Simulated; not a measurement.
# Molecular dynamics of CsBe2BO3F2

The input (input.yaml):

```yaml
accuracy: low
crystal:
  lattice:
    - [-4.527358, -2.613871, 7.445565]
    - [4.527358, -2.613871, 7.445565]
    - [0.0, 5.227742, 7.445565]
  atoms:
    - { symbol: Cs, position: [0.0, 0.0, 0.0] }
    - { symbol: Be, position: [0.808063, 0.808063, 0.808063] }
    - { symbol: Be, position: [0.191937, 0.191937, 0.191937] }
    - { symbol: B, position: [0.5, 0.5, 0.5] }
    - { symbol: O, position: [0.65433, 0.34567, 0.5] }
    - { symbol: O, position: [0.5, 0.65433, 0.34567] }
    - { symbol: O, position: [0.34567, 0.5, 0.65433] }
    - { symbol: F, position: [0.737619, 0.737619, 0.737619] }
    - { symbol: F, position: [0.262381, 0.262381, 0.262381] }
    - { symbol: Cs, position: [0.5, 0.5, 0.0] }
    - { symbol: Be, position: [0.308063, 0.308063, 0.808063] }
    - { symbol: Be, position: [0.691937, 0.691937, 0.191937] }
    - { symbol: B, position: [0.0, 0.0, 0.5] }
    - { symbol: O, position: [0.15433, 0.84567, 0.5] }
    - { symbol: O, position: [0.0, 0.15433, 0.34567] }
    - { symbol: O, position: [0.84567, 0.0, 0.65433] }
    - { symbol: F, position: [0.237619, 0.237619, 0.737619] }
    - { symbol: F, position: [0.762381, 0.762381, 0.262381] }
    - { symbol: Cs, position: [0.5, 0.0, 0.5] }
    - { symbol: Be, position: [0.308063, 0.808063, 0.308063] }
    - { symbol: Be, position: [0.691937, 0.191937, 0.691937] }
    - { symbol: B, position: [0.0, 0.5, 0.0] }
    - { symbol: O, position: [0.15433, 0.34567, 0.0] }
    - { symbol: O, position: [0.0, 0.65433, 0.84567] }
    - { symbol: O, position: [0.84567, 0.5, 0.15433] }
    - { symbol: F, position: [0.237619, 0.737619, 0.237619] }
    - { symbol: F, position: [0.762381, 0.262381, 0.762381] }
    - { symbol: Cs, position: [0.0, 0.5, 0.5] }
    - { symbol: Be, position: [0.808063, 0.308063, 0.308063] }
    - { symbol: Be, position: [0.191937, 0.691937, 0.691937] }
    - { symbol: B, position: [0.5, 0.0, 0.0] }
    - { symbol: O, position: [0.65433, 0.84567, 0.0] }
    - { symbol: O, position: [0.5, 0.15433, 0.84567] }
    - { symbol: O, position: [0.34567, 0.0, 0.15433] }
    - { symbol: F, position: [0.737619, 0.237619, 0.237619] }
    - { symbol: F, position: [0.262381, 0.762381, 0.762381] }
basis:
  ecutwfc: 420.0
kpoints:
  mp_grid: { grid: [1, 1, 1] }
hamiltonian:
  xc: pbesol
scf:
  occupations: { method: fermi_dirac, width: 0.05 }
  lower_state_search: "off"
md:
  timestep: 1
  n_steps: 130
  ensemble: nvt_langevin
  temperature: 700.0
  initial_velocities: maxwell_boltzmann
  seed: 373775
  friction: 0.01
```

Command:

```bash
$ dft run input.yaml --threads 1 --pin off --max-ram 3072MiB --backend cpu --events-out ev --progress --plain --runs-dir out
```

It starts from an unrelaxed structure (largest force component 0.51 eV/Å).

Output, in part (step lines):

```
md step     0: t =     0.00 fs  T =   680.6 K  F+E_penalty+E_count = -36859.80275926 eV  E_kin = 3.166870 eV  (9 SCF iters)
md step     1: t =     1.00 fs  T =   679.0 K  F+E_penalty+E_count = -36859.75287146 eV  E_kin = 3.159428 eV  (8 SCF iters)
md step     2: t =     2.00 fs  T =   635.2 K  F+E_penalty+E_count = -36859.61003760 eV  E_kin = 2.955882 eV  (8 SCF iters)
md step     3: t =     3.00 fs  T =   616.3 K  F+E_penalty+E_count = -36859.39250057 eV  E_kin = 2.868058 eV  (8 SCF iters)
md step     4: t =     4.00 fs  T =   554.1 K  F+E_penalty+E_count = -36859.12730445 eV  E_kin = 2.578468 eV  (8 SCF iters)
md step     5: t =     5.00 fs  T =   504.1 K  F+E_penalty+E_count = -36858.85026653 eV  E_kin = 2.345682 eV  (6 SCF iters)
md step     6: t =     6.00 fs  T =   457.5 K  F+E_penalty+E_count = -36858.59620724 eV  E_kin = 2.128930 eV  (6 SCF iters)
md step     7: t =     7.00 fs  T =   446.8 K  F+E_penalty+E_count = -36858.37732364 eV  E_kin = 2.078901 eV  (6 SCF iters)
[... lines left out ...]
```

The steps, from the saved trajectory:

```tsv
time (fs)	T (K)	potential energy less start (eV)
0.0	681	0.000
4.0	554	0.675
8.0	402	1.601
12.0	416	1.900
16.0	382	1.912
20.0	464	1.823
24.0	570	1.527
28.0	525	1.807
32.0	444	2.233
36.0	454	2.106
40.0	477	1.920
44.0	465	1.938
48.0	542	1.725
52.0	567	1.935
56.0	501	2.240
60.0	436	2.281
64.0	479	2.252
68.0	540	2.195
72.0	597	2.034
76.0	595	2.091
80.0	626	2.199
84.0	629	2.248
88.0	551	2.390
92.0	516	2.745
96.0	504	2.913
100.0	530	2.825
104.0	570	2.433
108.0	573	2.252
112.0	552	2.245
116.0	578	2.074
120.0	557	2.055
124.0	482	2.414
128.0	446	2.657
```

All steps were run. The mean temperature of the second half is 21 % below the set value. A run of 0.13 ps of so small a system gives no equilibrium averages. Limits of this set-up: coarse k mesh, low accuracy level.

Mean squared displacements from the first frame to the last, about the centre of mass: Cs 0.10 Å², Be 0.05 Å², B 0.03 Å², O 0.04 Å², F 0.12 Å².

Last frame:

```xyz
36
Lattice="-4.5274 -2.6139 7.4456 4.5274 -2.6139 7.4456 0.0000 5.2277 7.4456" Properties=species:S:1:pos:R:3
Cs 0.126 -0.320 0.349
Be 0.012 0.035 18.127
Be 0.192 -0.158 3.896
B 0.092 -0.061 11.204
O -1.260 0.037 11.118
O 0.852 -1.187 10.966
O 0.858 1.105 11.326
F 0.041 -0.115 16.346
F 0.361 -0.164 5.501
Cs 0.364 -2.676 7.251
Be 0.114 2.393 10.696
Be -0.006 -2.470 11.715
B 0.137 2.583 3.428
O 3.339 0.016 11.052
O 0.781 1.389 3.418
O -3.684 1.185 10.899
F 0.007 2.089 9.148
F 0.148 -2.457 13.184
Cs -2.239 1.355 7.371
Be 2.443 -1.405 10.517
Be -2.157 1.256 11.701
B 2.364 -1.308 3.668
O 1.044 -1.429 3.372
O 3.068 2.674 11.308
O -1.533 -2.639 11.053
F 2.205 -1.312 8.955
F -2.566 1.090 13.209
Cs 2.258 1.420 7.578
Be -2.146 -1.190 10.364
Be 2.354 1.215 11.657
B -2.261 -1.387 3.698
O 0.900 -3.996 11.140
O -1.463 2.739 11.219
O -1.528 -0.156 3.610
F -1.834 -1.289 8.953
F 2.693 1.274 13.231
```

Time of the run: 7.3 min on 1 thread of Intel(R) Xeon(R) Platinum 8375C CPU @ 2.90GHz (Ice Lake), on a shared host, peak memory 0.73 GiB.
